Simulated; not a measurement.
# Te: stress in a strained cell

Aim: deform Te (equal xx and yy strain of -1 %) and compute stress, forces and field gradients with LAPW, PAW and all-electron datasets made for the crystal.

Program: an electronic-structure code. Level of theory: DFT PBE, scalar-relativistic. These are calculated values, not measurements.

## Step 1: Starting point

The structure is trigonal, space group P3_121 (No. 152). The conventional cell has a = 4.458 Å, b = 4.458 Å, c = 5.925 Å, α = 90.00°, β = 90.00°, γ = 120.00°. Around Te (site symmetry 2) lie 2 Te at 2.79 Å.

Coordinates:

```cif
data_structure
_symmetry_space_group_name_H-M 'P3_121'
_symmetry_Int_Tables_number 152
_cell_length_a 4.4580
_cell_length_b 4.4580
_cell_length_c 5.9250
_cell_angle_alpha 90.000
_cell_angle_beta 90.000
_cell_angle_gamma 120.000
_cell_volume 101.98
loop_
_atom_site_label
_atom_site_type_symbol
_atom_site_symmetry_multiplicity
_atom_site_Wyckoff_symbol
_atom_site_fract_x
_atom_site_fract_y
_atom_site_fract_z
_atom_site_occupancy
Te1 Te 3 a 0.74500 0.00000 0.33333 1
```

The file gives the conventional cell by its symmetry; the runs use the cell typed in the input.

Atoms are numbered in the order of the input: Te1, Te2, Te3.

## Step 2: The deformed structure

Space group P3_121 before, P3_121 after.

## Step 3: Full-potential LAPW

input.yaml

```yaml
crystal:
  lattice:
    - [4.4134194641, 0.0, 0.0]
    - [-2.2067097321, 3.8221333735, 0.0]
    - [0.0, 0.0, 5.925]
  atoms:
    - { symbol: Te, position: [0.745, 0.0, 0.3333333333] }
    - { symbol: Te, position: [0.0, 0.745, 0.6666666667] }
    - { symbol: Te, position: [0.255, 0.255, 0.0] }
kpoints:
  mp_grid: { grid: [9, 9, 6] }
  band_path:
    path:
      - [0.0, 0.0, 0.0]
      - [0.5, 0.0, 0.0]
      - [0.3333333333, 0.3333333333, 0.0]
      - [0.0, 0.0, 0.0]
      - [0.0, 0.0, 0.5]
      - [0.5, 0.0, 0.5]
      - [0.3333333333, 0.3333333333, 0.5]
      - [0.0, 0.0, 0.5]
      - [0.5, 0.0, 0.5]
    npoints: 5
scf:
  occupations: { method: fermi_dirac, width: 0.08 }
hamiltonian:
  xc: pbe
  pseudopotentials: { kind: all_electron, lapw: { basis_error: 0.0005 } }
output:
  forces: true
  stress: true
  eigenvalues: true
```

On the command line:

```sh
> dft run input.yaml --threads 1 --pin off --max-ram 4096MiB --backend cpu --events-out ev --progress --plain --runs-dir out
```

Log, shortened:

```text
LAPW: plane waves up to 8.504 Å⁻¹, error target 5.0e-4 eV per atom; small_component_spin mean_spin; Te in spheres of 1.387 Å, 24 of its electrons in bands, Dirac shells []
[...]
Pseudopotentials: kind: all_electron
Pseudopotential: Te, LAPW, valence charge 24, Koelling and Harmon's equation, gaussian nucleus
Functional definition: PBE
[...]
Crystal: 3 atoms, lattice volume = 99.947 Å³
Basis set: ecut = 275.52259635686494 eV, 1007 PW (Γ), exchange–correlation at level 2
Bands: 44, of which v1, the nominal top of the filled ones, is band 36 counted from 1 (35 counted from 0)
Symmetry: 6 space group operations
Space group: P3121 (ITA 152), of the structure as read, at distance tolerance 4.6e-5 Å
k-points: 62 of 486 (time reversal used)
[...]
SCF iter   1: F=—  HF=-554652.999531 eV  |F-HF|=—  |Δ(HF+E_count)|=         —  Δρ=1.30e-2  dr2=1.28e-1  ethr=1.78e-4  ⟨swp⟩=3.0  Hψ=17970  notcnv=0
[...]
the basis was enlarged: its passes take 774.0 KiB over the memory plan, 1 of 1 planned eigensolver slots
[...]
SCF iter   8: F=-554652.985114 eV  HF=-554652.985114 eV  |F-HF|=2.55e-8  |Δ(HF+E_count)|=   2.70e-8  Δρ=5.05e-6  dr2=3.77e-8  ethr=3.60e-10  ⟨swp⟩=3.0  Hψ=8367  notcnv=0
[...]
NSCF: frozen V_eff on 41 k-points
SCF converged after 8 iterations
Free energy (F): -554652.985114 eV
[...]
E sigma→0 (E₀):  -554652.984081 eV
Entropy (-TS):   -0.002066 eV (-0.689 meV/atom)
Fermi energy:    11.183419 eV
[...]
--- Forces (eV/Å), atoms counted from 1 ---
  atom   1  Te    -0.73516958    -0.00000000    -0.00000000
  atom   2  Te     0.36758479    -0.63667553     0.00000000
  atom   3  Te     0.36758479     0.63667553     0.00000000
[...]
--- Stress (GPa, compression-positive) ---
        3.649711      -0.000000       0.000000
       -0.000000       3.649711      -0.000000
        0.000000      -0.000000       5.067769
  P = ⅓ Tr σ = 4.1224 GPa (41.224 kbar)
--- Band table (eV; the first three rows and the last of 62) ---
[...]
```

It took 1.8 min on 1 thread of Arm Neoverse V2, shared host; peak memory 0.52 GiB.

Read from it: pressure 4.12 GPa; gap 0.11 eV; largest force 0.735 eV/Å.

## Step 4: PAW on the default files

input.yaml

```yaml
crystal:
  lattice:
    - [4.4134194641, 0.0, 0.0]
    - [-2.2067097321, 3.8221333735, 0.0]
    - [0.0, 0.0, 5.925]
  atoms:
    - { symbol: Te, position: [0.745, 0.0, 0.3333333333] }
    - { symbol: Te, position: [0.0, 0.745, 0.6666666667] }
    - { symbol: Te, position: [0.255, 0.255, 0.0] }
kpoints:
  mp_grid: { grid: [9, 9, 6] }
scf:
  occupations: { method: fermi_dirac, width: 0.08 }
hamiltonian:
  xc: pbe
  pseudopotentials: { kind: paw }
output:
  forces: true
  stress: true
  eigenvalues: true
  efg: { contact_densities: true }
```

On the command line:

```sh
> dft run input.yaml --threads 1 --pin off --max-ram 4096MiB --backend cpu --events-out ev --progress --plain --runs-dir out
```

Log, shortened:

```text
Te: output.efg is read without spin–orbit coupling, which moves field gradients at and beside such atoms by some per cent and up to a factor of two; PAW files take it under magnetization.noncollinear and magnetization.spin_orbit
[...]
Pseudopotentials: kind: paw
Pseudopotential: Te, paw, valence charge 16, recommended cutoff 420 eV (normal)
[... 1 set-up line as earlier in the session ...]
[...]
Crystal: 3 atoms, lattice volume = 99.947 Å³
Basis set: ecut = 420 eV, 1993 PW (Γ), exchange–correlation on 60×60×80 points (8 copies of the dense FFT grid, shifted against one another)
Bands: 29, of which v1, the nominal top of the filled ones, is band 24 counted from 1 (23 counted from 0)
[... 2 set-up lines as earlier in the session ...]
k-points: 62 of 486 (time reversal used)
[...]
  atom   1  Te    -0.73915060    -0.00000000    -0.00000000
  atom   2  Te     0.36957530    -0.64012320     0.00000000
  atom   3  Te     0.36957530     0.64012320     0.00000000
[...]
--- Stress (GPa, compression-positive) ---
        3.639634      -0.000000       0.000000
       -0.000000       3.639634      -0.000000
        0.000000      -0.000000       5.066437
  P = ⅓ Tr σ = 4.1152 GPa (41.152 kbar)
--- PAW observables at the nuclei: V_zz in 10²¹ V/m², potentials from the cell's mean, atoms counted from 1 ---
  atom   1  Te V_zz =   -58.335827   η = 0.3854   by run symmetry: allowed
            electrostatic potential = -8647.464478 V   contact ρ = 1468779.419490 e/Å³
  atom   2  Te V_zz =   -58.335827   η = 0.3854   by run symmetry: allowed
            electrostatic potential = -8647.464478 V   contact ρ = 1468779.419484 e/Å³
  atom   3  Te V_zz =   -58.335827   η = 0.3854   by run symmetry: allowed
            electrostatic potential = -8647.464478 V   contact ρ = 1468779.419484 e/Å³
--- Band table (eV; the first three rows and the last of 62) ---
[...]
```

It took 14 s on 1 thread of Arm Neoverse V2, shared host; peak memory 0.4 GiB.

This run gives: pressure 4.12 GPa; largest force 0.739 eV/Å; Vzz Te1 -58.3 (η = 0.39) (10²¹ V/m²).

## Step 5: Datasets made for this crystal

Changes to input.yaml since step 4:

```diff
@@ -15,3 +15,3 @@
   xc: pbe
-  pseudopotentials: { kind: paw }
+  pseudopotentials: { kind: all_electron, datasets: crystal }
 output:
```

On the command line:

```sh
> dft run input.yaml --threads 1 --pin off --max-ram 4096MiB --backend cpu --events-out ev --progress --plain --runs-dir out
```

Log:

```text
hamiltonian.pseudopotentials.datasets: crystal makes datasets for this crystal and solves the spheres of its atoms anew in each pass: cutoff 140.0 eV, the density's 700.0 eV; for an error of 0.50 meV an atom under PBE, 1.5 meV for the cell; an energy difference from a run of another recipe may be off by several times the error for the cell, under r2SCAN by more, where some 0.1 meV an atom stays at smaller errors; Te in spheres of 1.376 Å, 6 of its electrons in bands, 10 on its site; only band paths and densities of states list, in semicore columns, the levels of the semicore shells that are solved separately: 4d of Te
Te: output.efg is read without spin–orbit coupling, which moves field gradients at and beside such atoms by some per cent and up to a factor of two; PAW files take it under magnetization.noncollinear and magnetization.spin_orbit
Engine: dft
[... 1 set-up line as earlier in the session ...]
Pseudopotential: Te, paw, valence charge 16, recommended cutoff 140 eV (normal), Koelling and Harmon's equation, gaussian nucleus
[... 1 set-up line as earlier in the session ...]
  parameter kappa = 0.804
  parameter beta = 0.06672455060314922
  exchange = pbe_x(kappa = kappa, mu = beta*pi^2/3)
  correlation = pbe_c(beta = beta)
Crystal: 3 atoms, lattice volume = 99.947 Å³
Basis set: ecut = 140 eV, 377 PW (Γ), exchange–correlation on 40×40×54 points (8 copies of the dense FFT grid, shifted against one another)
Bands: 13, of which v1, the nominal top of the filled ones, is band 9 counted from 1 (8 counted from 0)
[... 2 set-up lines as earlier in the session ...]
k-points: 62 of 486 (time reversal used)
Non-local potential: Te, projectors of the file, l = 0: 1, l = 1: 1
PAW form: soft (Blöchl's): semilocal exchange-correlation on the pseudo side does not see the compensation charge
PAW one-centre angular grid: Te, 110 points (default); XC on its mesh's 1857 points in the sphere
Initial density: superposition of atomic densities (neutral atoms: chi_scale 0, normalization atom)
Initial wavefunctions: pseudopotential atomic-orbital guess
Functional: x = pbe(κ = 0.804, μ = 0.2195149727645171), c = pbe(β = 0.06672455060314922)
iter 1 solved again at ethr=1.09e-3 eV; its pass at ethr=1.00e-1 eV (dr2=1.97e-1 eV) is discarded
SCF iter   1: F=—  HF=-554652.997510 eV  |F-HF|=—  |Δ(HF+E_count)|=         —  Δρ=1.62e-2  dr2=1.95e-1  ethr=1.09e-3  ⟨swp⟩=5.5  Hψ=5769  notcnv=0
preconditioner: auto → Kerker (q_TF=auto, 2.050 Å⁻¹)  [metal: Δε(μ)=0.168 eV  Ē_g=8.210 eV  σ=0.080 eV  W_gap=0.42  n_scr=20 (ndim 8)  ℏωp=15.8 eV  f_vac=0.000  D(μ)=0.07/eV (n_scr^D=0)]
SCF iter   2: F=—  HF=-554652.985422 eV  |F-HF|=—  |Δ(HF+E_count)|=   1.21e-2  Δρ=9.41e-3  dr2=6.66e-2  ethr=1.08e-3  ⟨swp⟩=2.1  Hψ=1453  notcnv=0  defer=4
preconditioner: auto → Resta (q_TF=auto, 2.050 Å⁻¹)  ε∞=4.7  [insulator: Δε(μ)=0.521 eV  Ē_g=8.210 eV  σ=0.080 eV  W_gap=0.51  n_scr=20 (ndim 8)  ℏωp=15.8 eV  f_vac=0.000  D(μ)=0.08/eV (n_scr^D=0)  ε∞_Penn≈4.7]
iter 3 solved again at ethr=8.57e-6 eV; its pass at ethr=3.70e-4 eV (dr2=1.54e-3 eV) is discarded
SCF iter   3: F=—  HF=-554652.984930 eV  |F-HF|=—  |Δ(HF+E_count)|=   4.92e-4  Δρ=1.33e-3  dr2=1.49e-3  ethr=8.57e-6  ⟨swp⟩=2.3  Hψ=3880  notcnv=0  defer=1
SCF iter   4: F=—  HF=-554652.985362 eV  |F-HF|=—  |Δ(HF+E_count)|=   4.32e-4  Δρ=5.32e-4  dr2=2.66e-4  ethr=8.26e-6  ⟨swp⟩=2.0  Hψ=1388  notcnv=0  defer=1
SCF iter   5: F=—  HF=-554652.985574 eV  |F-HF|=—  |Δ(HF+E_count)|=   2.12e-4  Δρ=2.09e-4  dr2=4.38e-5  ethr=1.48e-6  ⟨swp⟩=2.8  Hψ=1460  notcnv=0  defer=1
SCF iter   6: F=—  HF=-554652.985568 eV  |F-HF|=—  |Δ(HF+E_count)|=   5.14e-6  Δρ=3.56e-5  dr2=1.83e-6  ethr=2.43e-7  ⟨swp⟩=2.6  Hψ=1453  notcnv=0  defer=1
SCF iter   7: F=—  HF=-554652.985579 eV  |F-HF|=—  |Δ(HF+E_count)|=   1.01e-5  Δρ=1.55e-5  dr2=1.69e-7  ethr=1.01e-8  ⟨swp⟩=3.1  Hψ=1844  notcnv=0  defer=1
SCF iter   8: F=-554652.985579 eV  HF=-554652.985579 eV  |F-HF|=1.91e-8  |Δ(HF+E_count)|=   2.52e-7  Δρ=3.45e-6  dr2=1.44e-8  ethr=9.38e-10  ⟨swp⟩=3.0  Hψ=1719  notcnv=0  defer=1
SCF 1 converged in 8 iterations: F = -554652.985569 eV  dr2 = 1.44e-8
  Residual-converged pass: ⟨swp⟩=3.3  Hψ=1805  notcnv=0  max |occ|·‖R‖ = 6.3e-6 eV (tolerance 6.5e-6 eV)  dr2=1.43e-8  dr2_onsite=1.04e-8  max |Δocc| = 6.0e-8
SCF converged after 8 iterations
Free energy (F): -554652.985569 eV
Harris-Foulkes:  -554652.985569 eV  (|F-HF|=1.91e-8)
Internal energy: -554652.983503 eV  (E = F + TS)
E sigma→0 (E₀):  -554652.984536 eV
Entropy (-TS):   -0.002066 eV (-0.689 meV/atom)
Past the cutoff: the bands carry plane waves up to 1.75 times it, of which those up to 1.5 times it add -0.000270 eV an atom, each by itself; the spheres take 0.000149 eV an atom off the energy for waves past 1.75 times it
By the cutoff:   a pressure is off by up to 0.005 GPa (1.2 times the spheres' own share and the shells' term, over an atom's volume, and 0.004 GPa: a bound that held against runs at twice the plane waves)
Past the cutoffs: a stress includes 0.0009 GPa for waves and charges beyond them, in addition to the slope of what the spheres take
In the spheres:  the bands' charges fall short by 5.9e-7 e at most (sound up to 1e-3), those of shells solved beside the bands by 2.6e-7 e (sound up to 5e-4)
Fermi energy:    11.183502 eV
--- Per-component energies (eV) ---
  The terms above E_closure are by the made datasets' own strengths, without shells solved beside the bands.
--- Forces (eV/Å), atoms counted from 1 ---
  atom   1  Te    -0.73571992    -0.00000000     0.00000000
  atom   2  Te     0.36785996    -0.63715214    -0.00000000
  atom   3  Te     0.36785996     0.63715214     0.00000000
  max |Σ_I F_I| component: 1.11e-16 eV/Å
--- Stress (GPa, compression-positive) ---
        3.649229      -0.000000       0.000000
       -0.000000       3.649229      -0.000000
        0.000000      -0.000000       5.068435
  P = ⅓ Tr σ = 4.1223 GPa (41.223 kbar)
  It holds what live shells' own plane waves past their cutoff add
--- PAW observables at the nuclei: V_zz in 10²¹ V/m², potentials from the cell's mean, atoms counted from 1 ---
  atom   1  Te V_zz =   -57.954455   η = 0.3833   by run symmetry: allowed
            electrostatic potential = -8647.440772 V   contact ρ = 1468620.664768 e/Å³
  atom   2  Te V_zz =   -57.954455   η = 0.3833   by run symmetry: allowed
            electrostatic potential = -8647.440772 V   contact ρ = 1468620.664774 e/Å³
  atom   3  Te V_zz =   -57.954455   η = 0.3833   by run symmetry: allowed
            electrostatic potential = -8647.440772 V   contact ρ = 1468620.664774 e/Å³
--- Band table (eV; the first three rows and the last of 62) ---
  k-point 0: bands = ["-2.8105", "0.6531", "0.6531", "7.9252", "8.1982", "8.1982", "9.4025", "9.4025", "10.4388", "12.1784", "12.1784", "12.9052", "15.9594"]
  k-point 1: bands = ["-2.7065", "-0.3314", "1.6857", "7.6732", "7.9906", "8.4923", "9.4625", "9.4811", "10.3851", "12.0063", "12.0612", "12.6599", "15.7140"]
  k-point 2: bands = ["-2.3966", "-1.1914", "2.5973", "7.0624", "8.1655", "8.5291", "9.6057", "9.6828", "10.2236", "11.7763", "11.8605", "12.2031", "15.2570"]
  k-point 61: bands = ["-1.0020", "-1.0020", "1.1952", "5.6879", "6.0020", "6.0020", "9.8205", "11.0533", "11.0533", "11.1659", "12.6995", "12.6995", "16.9268"]
  guard bands above this table: 0 of the run's 13 bands, where the rule asks 2: the bands that hold charge and the lowest empty level above them stay in the table. A level can be missing at the table's top as with no guard band: raise scf.n_extra_bands
```

It took 12 s on 1 thread of Arm Neoverse V2, shared host; peak memory 0.53 GiB.

Result: pressure 4.12 GPa; largest force 0.736 eV/Å; Vzz Te1 -58.0 (η = 0.38) (10²¹ V/m²).

## Step 6: Stress and forces compared

Stress (GPa, compression positive):

```
          method    xx    yy    zz    yz    xz    xy
            LAPW  3.65  3.65  5.07  0.00  0.00  0.00
             PAW  3.64  3.64  5.07  0.00  0.00  0.00
crystal datasets  3.65  3.65  5.07  0.00  0.00  0.00
```

Forces (eV/Å):

```
atom  LAPW x  LAPW y  LAPW z   PAW x   PAW y  PAW z  crystal datasets x  crystal datasets y  crystal datasets z
 Te1  -0.735   0.000   0.000  -0.739   0.000  0.000              -0.736               0.000               0.000
 Te2   0.368  -0.637   0.000   0.370  -0.640  0.000               0.368              -0.637               0.000
 Te3   0.368   0.637   0.000   0.370   0.640  0.000               0.368               0.637               0.000
```

| method | pressure (GPa) | gap on the k mesh (eV) | largest force (eV/Å) | Vzz Te1 (10²¹ V/m²) | SCF cycles, all passes |
| --- | --- | --- | --- | --- | --- |
| LAPW | 4.12 | 0.11 | 0.735 | – | 8 |
| PAW | 4.12 | – | 0.739 | -58.34 | 6 |
| crystal datasets | 4.12 | – | 0.736 | -57.95 | 8 |

## Step 7: What came out

| quantity | value |
| --- | --- |
| pressure | LAPW 4.12, PAW 4.12, crystal datasets 4.12 GPa |
| largest shear or deviatoric stress (LAPW) | 0.95 GPa |

The largest part of the stress beyond the pressure is 0.95 GPa in size, in the zz component; the atoms are carried along and not relaxed. No run of the undeformed cell stands beside it, so the pressure holds what the given cell had before the change. PAW: stress within 0.01 GPa of LAPW, forces within 4 meV/Å. Crystal datasets: stress within 0.01 GPa of LAPW, forces within 1 meV/Å. Spin-orbit coupling is left out, though the cell holds Te; in elements this heavy it can shift bands and gaps by tenths of an eV.
